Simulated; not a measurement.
# W₃N₄ with one H guest: a guest moving over a lattice plane, part 3 of 4

A grid of calculations on W₃N₄ with one H guest (8 atoms in the cell), to see where the energy is lowest and how it rises around there.

DFT LDA, scalar-relativistic, plane waves, PAW.

## (15) All atoms set free at the map's lowest point

Input file input.yaml:

```yaml
crystal:
  lattice:
    - [4.1569984136, 0.0, 0.0]
    - [0.0, 4.1569984136, 0.0]
    - [0.0, 0.0, 4.1569984136]
  atoms:
    - { symbol: W, position: [0.5, 0.5, 0.0] }
    - { symbol: W, position: [0.0, 0.5, 0.5] }
    - { symbol: W, position: [0.5, 0.0, 0.5] }
    - { symbol: "N", position: [0.5, 0.5, 0.5] }
    - { symbol: "N", position: [0.5, 0.0, 0.0] }
    - { symbol: "N", position: [0.0, 0.5, 0.0] }
    - { symbol: "N", position: [0.0, 0.0, 0.5] }
    - { symbol: H, position: [-1.0, 0.7500015331, 1.0] }
basis:
  ecutwfc: 420
kpoints:
  mp_grid: { grid: [8, 8, 8] }
hamiltonian:
  xc: lda
  pseudopotentials: { kind: paw, paw: { folder: soft_1 } }
scf:
  occupations: { method: gaussian, width: 0.15 }
output:
  forces: true
  stress: true
  eigenvalues: true
  write_density: true
  write_potential: true
  elf: true
  volumetric_format: npy
relax:
  adjacent_minimum: "off"
  f_tol: 0.03
  max_steps: 40
```

Command:

```console
$ dft run input.yaml --threads 4 --pin off --max-ram 8192MiB --backend cpu --events-out ev --progress --plain --runs-dir out
```

The log of the run:

```text
Warning: <dir> the record states the generating functional pbe (its physics header spells it `PBE`), which answers neither for hamiltonian.xc's functional nor for the lda family's — results may be inconsistent (PPs are generated against a specific XC)
Warning: <dir> the record states the generating functional pbe (its physics header spells it `PBE`), which answers neither for hamiltonian.xc's functional nor for the lda family's — results may be inconsistent (PPs are generated against a specific XC)
Warning: <dir> the record states the generating functional pbe (its physics header spells it `PBE`), which answers neither for hamiltonian.xc's functional nor for the lda family's — results may be inconsistent (PPs are generated against a specific XC)
Warning: output.stress: scf.convergence.dr2_threshold = 1e-7 eV (the SCF's general default) is looser than the 8e-10 eV advised for a printed stress (1e-10 eV for each atom of the cell: 8). What an SCF threshold leaves in a stress goes as its square root, and in the free energy as the threshold itself, and one threshold admits the most on a small cell: of the crystals measured, under no hybrid functional and no lock of the moments, on runs that ended without the residual-converged pass, on stresses that held no estimate of that error, the worst erred by over 100 MPa in a component at 1e-7 eV an atom and by under 5 at 1e-10. Every solve of this run answers to scf.convergence.dr2_threshold, and the tensor of one is reported: a single SCF on the reported geometry and on this run's grids (its basis.xc_grid and basis.ecutrho_ratio typed), with scf.convergence.dr2_threshold at 8e-10 eV or tighter, prints it and tightens no other solve. Else set scf.convergence.dr2_threshold to 8e-10 eV or tighter. The threshold is an SCF's pass mark: one that does not reach it within its budget of iterations ends unconverged, or closes short of it on a stop that the run arms, and scf.convergence.dr2_threshold's page says what that costs each kind of run
Warning: RAYON_NUM_THREADS=4 ignored (pool sized by the plan → 4); use --threads N
[... 8 set-up lines as earlier in the session ...]
Crystal: 8 atoms, lattice volume = 71.836 Å³
Basis set: ecut = 420 eV, 1365 PW (Γ)
Bands: 40, of which v1, the nominal top of the filled ones, is band 32 counted from 1 (31 counted from 0)
Symmetry: 8 space group operations
Space group: P4mm (ITA 99), of the structure as read, at distance tolerance 4.2e-5 Å
k-points: 75 of 512 (time reversal used)
[... 12 set-up lines as earlier in the session ...]
SCF iter   1: F=—  HF=-31907.271580 eV  |F-HF|=—  |Δ(HF+E_count)|=         —  Δρ=1.23e-1  dr2=1.17e1  ethr=3.10e-3  ⟨swp⟩=5.8  Hψ=12210  notcnv=0
preconditioner: auto → Kerker (q_TF=auto, 2.669 Å⁻¹)  [metal: Δε(μ)=0.012 eV  Ē_g=11.033 eV  σ=0.150 eV  W_gap=0.04  n_scr=26 (ndim 8)  ℏωp=27.4 eV  f_vac=0.000  D(μ)=4.48/eV (n_scr^D=32)]
SCF iter   2: F=—  HF=-31904.795639 eV  |F-HF|=—  |Δ(HF+E_count)|=    2.48e0  Δρ=5.56e-2  dr2=2.39e0  ethr=3.10e-3  ⟨swp⟩=2.3  Hψ=5579  notcnv=0  defer=145
SCF iter   3: F=—  HF=-31904.151562 eV  |F-HF|=—  |Δ(HF+E_count)|=   6.44e-1  Δρ=1.35e-2  dr2=1.00e-1  ethr=3.10e-3  ⟨swp⟩=2.0  Hψ=4836  notcnv=0  defer=149
SCF iter   4: F=—  HF=-31904.124111 eV  |F-HF|=—  |Δ(HF+E_count)|=   2.75e-2  Δρ=2.82e-3  dr2=1.23e-2  ethr=1.59e-4  ⟨swp⟩=2.1  Hψ=4455  notcnv=0  defer=147
SCF iter   5: F=—  HF=-31904.121643 eV  |F-HF|=—  |Δ(HF+E_count)|=   2.47e-3  Δρ=1.09e-3  dr2=1.67e-3  ethr=1.96e-5  ⟨swp⟩=2.0  Hψ=4018  notcnv=0  defer=147
SCF iter   6: F=—  HF=-31904.121306 eV  |F-HF|=—  |Δ(HF+E_count)|=   3.36e-4  Δρ=2.57e-4  dr2=7.13e-5  ethr=2.66e-6  ⟨swp⟩=2.0  Hψ=4263  notcnv=0  defer=147
SCF iter   7: F=-31904.121292 eV  HF=-31904.121294 eV  |F-HF|=1.60e-6  |Δ(HF+E_count)|=   1.27e-5  Δρ=5.96e-5  dr2=2.62e-6  ethr=3.57e-8  ⟨swp⟩=17.4  Hψ=26567  notcnv=0
SCF 1 converged in 7 iterations: F = -31904.121292 eV  dr2 = 2.62e-6
  Residual-converged pass: ⟨swp⟩=1.0  Hψ=3301  notcnv=0  max |occ|·‖R‖ = 7.0e-9 eV (tolerance 1.0e-8 eV)  dr2=2.62e-6  dr2_onsite=5.32e-8  max |Δocc| = 7.8e-10
relax step   1: F+E_penalty+E_count = -31904.12129200 eV  Δ(F+E_penalty+E_count) = +0.000e0 eV  max|allowed force component| = 1.124e0 eV/Å  Δτ_max = 0.0000 Å  (7 SCF iters, dr2 threshold 2.25e-5 eV, accepted)
Initial density: handed on by an earlier stage of this run
Initial wavefunctions: those handed on with the density
iter 1 solved again at ethr=2.97e-4 eV; its pass at ethr=3.10e-3 eV (dr2=1.87e-1 eV) is discarded
SCF iter   1: F=—  HF=-31904.560950 eV  |F-HF|=—  |Δ(HF+E_count)|=         —  Δρ=2.13e-2  dr2=1.90e-1  ethr=2.97e-4  ⟨swp⟩=1.1  Hψ=11668  notcnv=0  defer=95
preconditioner: auto → Kerker (q_TF=auto, 2.669 Å⁻¹)  [metal: Δε(μ)=0.009 eV  Ē_g=10.235 eV  σ=0.150 eV  W_gap=0.03  n_scr=26 (ndim 8)  ℏωp=27.4 eV  f_vac=0.005  D(μ)=4.85/eV (n_scr^D=56)]
SCF iter   2: F=—  HF=-31904.526364 eV  |F-HF|=—  |Δ(HF+E_count)|=   3.46e-2  Δρ=1.13e-2  dr2=6.51e-2  ethr=2.97e-4  ⟨swp⟩=2.0  Hψ=3277  notcnv=0  defer=95
SCF iter   3: F=—  HF=-31904.507417 eV  |F-HF|=—  |Δ(HF+E_count)|=   1.89e-2  Δρ=1.39e-3  dr2=2.20e-3  ethr=1.03e-4  ⟨swp⟩=2.0  Hψ=4062  notcnv=0  defer=95
SCF iter   4: F=—  HF=-31904.506740 eV  |F-HF|=—  |Δ(HF+E_count)|=   6.77e-4  Δρ=5.06e-4  dr2=1.98e-4  ethr=3.49e-6  ⟨swp⟩=2.0  Hψ=4056  notcnv=0  defer=96
iter 5 did not close the SCF: its close was put off for the readings that it lacked (scf_convergence_deferred on its scf_iter line)
SCF iter   5: F=-31904.506693 eV  HF=-31904.506696 eV  |F-HF|=2.79e-6  |Δ(HF+E_count)|=   4.38e-5  Δρ=8.98e-5  dr2=7.29e-6  ethr=3.14e-7  ⟨swp⟩=2.0  Hψ=3987  notcnv=0  defer=97
SCF iter   6: F=-31904.506695 eV  HF=-31904.506695 eV  |F-HF|=1.13e-7  |Δ(HF+E_count)|=   6.83e-7  Δρ=2.00e-5  dr2=3.05e-7  ethr=1.16e-8  ⟨swp⟩=13.6  Hψ=23606  notcnv=0
SCF 2 converged in 6 iterations: F = -31904.506695 eV  dr2 = 3.05e-7
relax step   2: F+E_penalty+E_count = -31904.50669505 eV  Δ(F+E_penalty+E_count) = -3.854e-1 eV  max|allowed force component| = 1.670e0 eV/Å  Δτ_max = 0.1685 Å  (6 SCF iters, dr2 threshold 7.90e-5 eV, accepted)
iter 1 solved again at ethr=4.71e-4 eV; its pass at ethr=3.10e-3 eV (dr2=2.97e-1 eV) is discarded
SCF iter   1: F=—  HF=-31904.797615 eV  |F-HF|=—  |Δ(HF+E_count)|=         —  Δρ=2.52e-2  dr2=2.97e-1  ethr=4.71e-4  ⟨swp⟩=1.0  Hψ=12636  notcnv=0  defer=73
preconditioner: auto → Kerker (q_TF=auto, 2.669 Å⁻¹)  [metal: Δε(μ)=0.009 eV  Ē_g=10.162 eV  σ=0.150 eV  W_gap=0.03  n_scr=26 (ndim 8)  ℏωp=27.4 eV  f_vac=0.002  D(μ)=4.66/eV (n_scr^D=56)]
SCF iter   2: F=—  HF=-31904.742186 eV  |F-HF|=—  |Δ(HF+E_count)|=   5.54e-2  Δρ=1.28e-2  dr2=8.42e-2  ethr=4.71e-4  ⟨swp⟩=2.0  Hψ=3624  notcnv=0  defer=73
SCF iter   3: F=—  HF=-31904.718751 eV  |F-HF|=—  |Δ(HF+E_count)|=   2.34e-2  Δρ=1.69e-3  dr2=3.03e-3  ethr=1.34e-4  ⟨swp⟩=2.0  Hψ=4148  notcnv=0  defer=76
SCF iter   4: F=—  HF=-31904.717756 eV  |F-HF|=—  |Δ(HF+E_count)|=   9.95e-4  Δρ=4.44e-4  dr2=1.55e-4  ethr=4.82e-6  ⟨swp⟩=2.0  Hψ=4095  notcnv=0  defer=85
iter 5 did not close the SCF: its close was put off for the readings that it lacked (scf_convergence_deferred on its scf_iter line)
SCF iter   5: F=-31904.717725 eV  HF=-31904.717726 eV  |F-HF|=1.23e-6  |Δ(HF+E_count)|=   2.96e-5  Δρ=8.99e-5  dr2=6.65e-6  ethr=2.47e-7  ⟨swp⟩=2.0  Hψ=3938  notcnv=0  defer=94
SCF iter   6: F=-31904.717726 eV  HF=-31904.717726 eV  |F-HF|=5.47e-8  |Δ(HF+E_count)|=   1.19e-7  Δρ=2.03e-5  dr2=3.09e-7  ethr=1.06e-8  ⟨swp⟩=13.4  Hψ=23384  notcnv=0
SCF 3 converged in 6 iterations: F = -31904.717726 eV  dr2 = 3.09e-7
relax step   3: F+E_penalty+E_count = -31904.71772610 eV  Δ(F+E_penalty+E_count) = -2.110e-1 eV  max|allowed force component| = 1.253e0 eV/Å  Δτ_max = 0.1962 Å  (6 SCF iters, dr2 threshold 1.00e-4 eV, accepted)
[... 9 lines left out ...]
relax step   4: F+E_penalty+E_count = -31904.91464989 eV  Δ(F+E_penalty+E_count) = -1.969e-1 eV  max|allowed force component| = 1.251e0 eV/Å  Δτ_max = 0.0659 Å  (6 SCF iters, dr2 threshold 1.00e-4 eV, accepted)
[... 9 lines left out ...]
relax step   5: F+E_penalty+E_count = -31904.87962958 eV  Δ(F+E_penalty+E_count) = +3.502e-2 eV  max|allowed force component| = 3.883e0 eV/Å  Δτ_max = 0.1504 Å  (6 SCF iters, dr2 threshold 1.00e-4 eV, rejected (line search))
[... 10 lines left out ...]
relax step   6: F+E_penalty+E_count = -31905.13192605 eV  Δ(F+E_penalty+E_count) = -2.173e-1 eV  max|allowed force component| = 1.108e0 eV/Å  Δτ_max = 0.0735 Å  (7 SCF iters, accepted)
[... 9 lines left out ...]
relax step   7: F+E_penalty+E_count = -31905.21366627 eV  Δ(F+E_penalty+E_count) = -8.174e-2 eV  max|allowed force component| = 7.935e-1 eV/Å  Δτ_max = 0.0975 Å  (6 SCF iters, dr2 threshold 1.00e-4 eV, accepted)
[... 10 lines left out ...]
relax step   8: F+E_penalty+E_count = -31905.22272587 eV  Δ(F+E_penalty+E_count) = -9.060e-3 eV  max|allowed force component| = 5.486e-2 eV/Å  Δτ_max = 0.0203 Å  (6 SCF iters, dr2 threshold 1.00e-4 eV, accepted)
[... 13 lines left out ...]
relax step   9: F+E_penalty+E_count = -31905.22272587 eV  Δ(F+E_penalty+E_count) = -2.787e-9 eV  max|allowed force component| = 5.481e-2 eV/Å  Δτ_max = 0.0000 Å  (6 SCF iters, accepted)
SCF iter   1: F=—  HF=-31905.222899 eV  |F-HF|=—  |Δ(HF+E_count)|=         —  Δρ=3.56e-4  dr2=9.02e-5  ethr=1.35e-6  ⟨swp⟩=2.0  Hψ=5564  notcnv=0
preconditioner: auto → Kerker (q_TF=auto, 2.669 Å⁻¹)  [metal: Δε(μ)=0.030 eV  Ē_g=10.193 eV  σ=0.150 eV  W_gap=0.11  n_scr=26 (ndim 8)  ℏωp=27.4 eV  f_vac=0.002  D(μ)=2.66/eV (n_scr^D=18)]
SCF iter   2: F=—  HF=-31905.222893 eV  |F-HF|=—  |Δ(HF+E_count)|=   6.70e-6  Δρ=2.03e-4  dr2=3.29e-5  ethr=1.43e-7  ⟨swp⟩=1.0  Hψ=3600  notcnv=0
SCF iter   3: F=—  HF=-31905.222884 eV  |F-HF|=—  |Δ(HF+E_count)|=   8.56e-6  Δρ=2.45e-5  dr2=5.53e-7  ethr=5.23e-8  ⟨swp⟩=2.0  Hψ=3966  notcnv=0
iter 4 did not close the SCF: its close was put off for the readings that it lacked (scf_convergence_deferred on its scf_iter line)
SCF iter   4: F=-31905.222884 eV  HF=-31905.222884 eV  |F-HF|=6.67e-8  |Δ(HF+E_count)|=   1.59e-7  Δρ=6.97e-6  dr2=8.43e-8  ethr=8.78e-10  ⟨swp⟩=2.1  Hψ=4128  notcnv=0
iter 5 did not close the SCF: its close was put off for the readings that it lacked (scf_convergence_deferred on its scf_iter line)
SCF iter   5: F=-31905.222884 eV  HF=-31905.222884 eV  |F-HF|=3.98e-9  |Δ(HF+E_count)|=   2.31e-8  Δρ=2.21e-6  dr2=6.33e-9  ethr=1.34e-10  ⟨swp⟩=2.0  Hψ=3934  notcnv=0
SCF iter   6: F=-31905.222884 eV  HF=-31905.222884 eV  |F-HF|=2.55e-10  |Δ(HF+E_count)|=   1.85e-9  Δρ=5.69e-7  dr2=4.14e-10  ethr=1.00e-11  ⟨swp⟩=8.9  Hψ=18007  notcnv=0
SCF 10 converged in 6 iterations: F = -31905.222884 eV  dr2 = 4.14e-10
relax step  10: F+E_penalty+E_count = -31905.22288389 eV  Δ(F+E_penalty+E_count) = -1.580e-4 eV  max|allowed force component| = 1.115e-2 eV/Å  Δτ_max = 0.0023 Å  (6 SCF iters, accepted)
SCF converged after 6 iterations
Free energy (F): -31905.222884 eV
Harris-Foulkes:  -31905.222884 eV  (|F-HF|=2.55e-10)
Internal energy: -31905.192986 eV  (E = F + TS)
E sigma→0 (E₀):  -31905.207935 eV
Entropy (-TS):   -0.029898 eV (-3.737 meV/atom)
Fermi energy:    19.504668 eV
--- Per-component energies (eV) ---
  E_band       = -233.567995
  E_kinetic    = 1811.256113
  E_local      = -2582.812393  (includes V_loc(G=0)·N_el)
  E_nonlocal   = 87.477883
  E_hartree    = 1024.604110
  E_xc         = -1045.700504
  E_vxc        = -1010.879174  (∫ρ·V_xc dr)
  E_paw        = -25450.110478  (= ΣΔE_a)
  E_vpaw       = -587.822215  (= ΣTr[D̂ρ^β])
  E_aug_tail   = 0.003043  (compensation charges beyond the density's cutoff)
  E_ewald      = -5751.080684
  E_core_change = 1.169924  (= ΣΔE_core)
  E_smearing   = -0.029898  (= −TS)
  E_closure    = 0.000000  (closes the sum)
  Σ components = -31905.222884   (vs F -31905.222884, Δ=0.00e0)
--- Forces (eV/Å), atoms counted from 1 ---
  atom   1  W      0.00000000     0.00756169     0.00000000
  atom   2  W      0.00000000     0.00756169     0.00000000
  atom   3  W     -0.00000000    -0.00002961     0.00000000
  atom   4  N      0.00000000     0.00186133     0.00000000
  atom   5  N     -0.00000000    -0.01114683     0.00000000
  atom   6  N     -0.00000000     0.01021670     0.00000000
  atom   7  N     -0.00000000    -0.01114683     0.00000000
  atom   8  H      0.00000000    -0.00487326     0.00000000
  max |Σ_I F_I| component: 4.88e-6 eV/Å
--- Stress (GPa, compression-positive) ---
        4.692668       0.000000       0.000000
        0.000000      13.408174       0.000000
        0.000000       0.000000       4.692668
  P = ⅓ Tr σ = 7.5978 GPa (75.978 kbar)
--- Band table (eV; the first three rows and the last of 75) ---
  k-point 0: bands = ["-55.7806", "-55.7146", "-55.5724", "-20.5147", "-20.5147", "-20.3733", "-19.9561", "-19.9561", "-19.8780", "-19.6920", "-19.6877", "-19.6877", "0.2852", "1.3827", "3.3580", "3.7020", "11.2897", "12.6368", "12.6368", "13.2987", "13.2987", "13.4538", "13.9605", "15.4463", "15.4463", "16.1139", "16.3484", "16.7649", "16.7649", "17.2496", "17.2496", "19.0608", "19.5289", "19.7150", "19.7150", "20.4889", "21.6995", "22.5808", "22.8242", "23.2562"]
  k-point 1: bands = ["-55.7778", "-55.7167", "-55.5731", "-20.5026", "-20.5010", "-20.3579", "-19.9694", "-19.9691", "-19.8892", "-19.7053", "-19.6907", "-19.6892", "0.4148", "1.4620", "3.4066", "3.7377", "11.1985", "12.3760", "12.6094", "12.9975", "13.0838", "13.8116", "14.0906", "14.7497", "15.6690", "16.0853", "16.2415", "16.5890", "16.7522", "16.9320", "17.0346", "19.0787", "19.1699", "20.0078", "20.2107", "20.7412", "21.9744", "22.4717", "22.9670", "23.2222"]
  k-point 2: bands = ["-55.7699", "-55.7227", "-55.5749", "-20.4708", "-20.4646", "-20.3123", "-20.0043", "-20.0018", "-19.9348", "-19.7271", "-19.7002", "-19.6925", "0.7614", "1.6551", "3.4268", "3.9223", "11.0568", "11.7791", "12.5345", "12.6274", "12.7685", "13.5732", "13.9312", "14.2796", "15.1576", "16.0282", "16.1526", "16.3717", "16.4399", "17.1339", "17.2290", "18.9524", "19.1238", "20.2859", "20.6965", "21.1295", "22.1490", "22.2371", "23.0748", "23.2613"]
  k-point 74: bands = ["-55.7408", "-55.7408", "-55.5850", "-20.9083", "-20.3924", "-20.2634", "-20.2634", "-19.9377", "-19.7724", "-19.7649", "-19.5473", "-19.5473", "2.6473", "3.3944", "5.2074", "5.2074", "8.9702", "8.9702", "9.1689", "10.0747", "11.8718", "11.8718", "12.1115", "12.1624", "12.1624", "12.2869", "15.0115", "16.6696", "19.6916", "20.6917", "20.7795", "20.7795", "21.0863", "21.0863", "21.1534", "21.7266", "22.3698", "24.0683", "24.0683", "25.3105"]
--- Relaxed structure (10 steps of the walk, 9 accepted, 0 SCFs on fresh bases) ---
  F+E_penalty+E_count = -31905.22288389 eV   max|allowed force component| = 1.115e-2 eV/Å
  atoms:
    - { symbol: W, position: [0.5, 0.49246489255081616, 0.0] }
    - { symbol: W, position: [1.2125382968238447e-34, 0.49246489255081616, 0.5] }
    - { symbol: W, position: [0.5, -0.07339885914766038, 0.5] }
    - { symbol: N, position: [0.5, 0.4140474620129016, 0.5] }
    - { symbol: N, position: [0.5, 0.0010468364322568818, 0.0] }
    - { symbol: N, position: [2.859418670121903e-35, 0.5860340215834803, 0.0] }
    - { symbol: N, position: [-1.0775303013864435e-33, 0.0010468364322568818, 0.5] }
    - { symbol: H, position: [-1.0, 0.8362954506851324, 1.0] }
```

Wall time 53 s (4 threads of Arm Neoverse V2, shared host); peak memory 0.46 GiB.

Step by step:

| step | energy from step 1 (eV/cell) | largest force component (eV/Å) |
| --- | --- | --- |
| 1 | 0.0000 | 1.1240 |
| 2 | -0.3854 | 1.6698 |
| 3 | -0.5964 | 1.2526 |
| 4 | -0.7934 | 1.2512 |
| 5 | -0.7583 | 3.8828 |
| 6 | -1.0106 | 1.1081 |
| 7 | -1.0924 | 0.7935 |
| 8 | -1.1014 | 0.0549 |
| 9 | -1.1014 | 0.0548 |
| 10 | -1.1016 | 0.0111 |

Step 1 is the start. Step 5 was tried and not accepted.

Density in a lattice plane of the grid's cell (edges 4.16 and 4.16 Å, at 0.000 of the third edge), which holds W and N and H.

Ten even steps from ' ' (0.04 e/Å³) to '@' (5.60 e/Å³):
```
                    ..--==******++==--::::..    
                    ..::--==++==--::......      
                      ..::::::::....            
                      ............              
                      ........                  
..                ....::::::....                
::::....      ....--==++++++==::..        ....::
====--::........--++##%%@@%%##==::..  ....::--==
++++++--::....::==##@@@@@@@@@@**--......::--==++
++**++==::....::==%%@@@@@@@@@@##--......::--++**
++++++--::....::==##@@@@@@@@@@**--......::--==++
====--::........--++##%%@@%%##==::..  ....::--==
::::....      ....--==++++++==::..        ....::
..                ....::::::....                
                      ........                  
                      ............              
                      ..::::::::....            
                    ..::--==++==--::......      
                    ..--==******++==--::::..    
                    ..--++++******++==----::    
```
Columns run along the first of these edges and rows up along the second, over one cell in 24 and 20 even steps from the bottom left corner. Atoms in the plane (fractional): W at (0.49, 0.50), N at (0.59, 0.00), N at (0.00, 0.50), H at (0.84, 0.00).

ELF in the same plane.

Ten even steps from '0' (0.02) to '9' (0.99):
```
100000013577631258999985
000000013577776667888752
000000012357787766543210
112111111124566543210001
444432111111222221101123
776653212233333211113456
777764223566555421135677
567874225666566641246776
136775235653245642247763
015775235641025642247751
136775235653245642247763
567874225666566641246776
777764223566555421135677
776653212233333211113456
444432111111222221101123
112111111124566543210001
000000012357787766543210
000000013577776667888752
100000013577631258999985
200000013676410058999996
```
Columns run along the first of these edges and rows up along the second, over one cell in 24 and 20 even steps from the bottom left corner. Atoms in the plane (fractional): W at (0.49, 0.50), N at (0.59, 0.00), N at (0.00, 0.50), H at (0.84, 0.00).

Both are smooth fields of the valence electrons: close to the nuclei they are not physical.

The highest ELF values outside the cores: 1.00 at H; 0.84 beside N, off the lines to its neighbours, 0.6 Å from N; 0.83 in the shell around N, 0.7 Å from N.

## (16) Variant: xc r2scan, accuracy high, ecutwfc left out

Input file input.yaml:

```yaml
crystal:
  lattice:
    - [4.1569984136, 0.0, 0.0]
    - [0.0, 4.1569984136, 0.0]
    - [0.0, 0.0, 4.1569984136]
  atoms:
    - { symbol: W, position: [0.5, 0.4924648926, 0.0] }
    - { symbol: W, position: [0.0, 0.4924648926, 0.5] }
    - { symbol: W, position: [0.5, -0.0733988591, 0.5] }
    - { symbol: "N", position: [0.5, 0.414047462, 0.5] }
    - { symbol: "N", position: [0.5, 0.0010468364, 0.0] }
    - { symbol: "N", position: [0.0, 0.5860340216, 0.0] }
    - { symbol: "N", position: [0.0, 0.0010468364, 0.5] }
    - { symbol: H, position: [-1.0, 0.8362954507, 1.0] }
kpoints:
  mp_grid: { grid: [8, 8, 8] }
hamiltonian:
  xc: r2scan
  pseudopotentials: { kind: paw, paw: { folder: soft_1 } }
scf:
  occupations: { method: gaussian, width: 0.15 }
output:
  forces: true
  eigenvalues: true
  stress: true
accuracy: high
```

Command:

```console
$ dft run input.yaml --threads 4 --pin off --max-ram 8192MiB --backend cpu --events-out ev --progress --plain --runs-dir out
```

The log of the run, cut to the lines that bear on the results:

```text
Warning: RAYON_NUM_THREADS=4 ignored (pool sized by the plan → 4); use --threads N
[...]
[... 1 set-up line as earlier in the session ...]
Pseudopotential: W, paw, valence charge 14, recommended cutoff 500 eV (meta_gga), <dir>
Pseudopotential: N, paw, valence charge 5, recommended cutoff 500 eV (meta_gga), <dir>
Pseudopotential: H, paw, valence charge 1, recommended cutoff 500 eV (meta_gga), <dir>
Functional definition: r2SCAN
[...]
Crystal: 8 atoms, lattice volume = 71.836 Å³
[...]
  atom   5  N     -0.00000000     0.17835023     0.00000000
  atom   6  N     -0.00000000     0.57147777     0.00000000
  atom   7  N      0.00000000     0.17835023     0.00000000
  atom   8  H      0.00000000    -0.72025548     0.00000000
[...]
--- Stress (GPa, compression-positive) ---
       16.269427       0.000000       0.000000
        0.000000      24.063507       0.000000
        0.000000       0.000000      16.269427
  P = ⅓ Tr σ = 18.8675 GPa (188.675 kbar)
--- Band table (eV; the first three rows and the last of 75) ---
[...]
```

It took 16 s on 4 threads of Arm Neoverse V2, shared host; peak memory 0.78 GiB.

```tsv
run	ending	energy change	pressure (GPa)	gap (eV)	force (eV/Å)	cycles	time
step 15	converged	-	7.6	0.00	0.01	-	53 s
variant	converged	not comparable	18.9	0.00	0.72	14	16 s
```

After a change of functional the difference of the totals has no physical meaning; the pressure goes from 7.6 to 18.9 GPa and the largest force goes from 0.01 to 0.72 eV/Å. The accuracy level and cutoff changed too.

(Continued in part 4 of 4.)
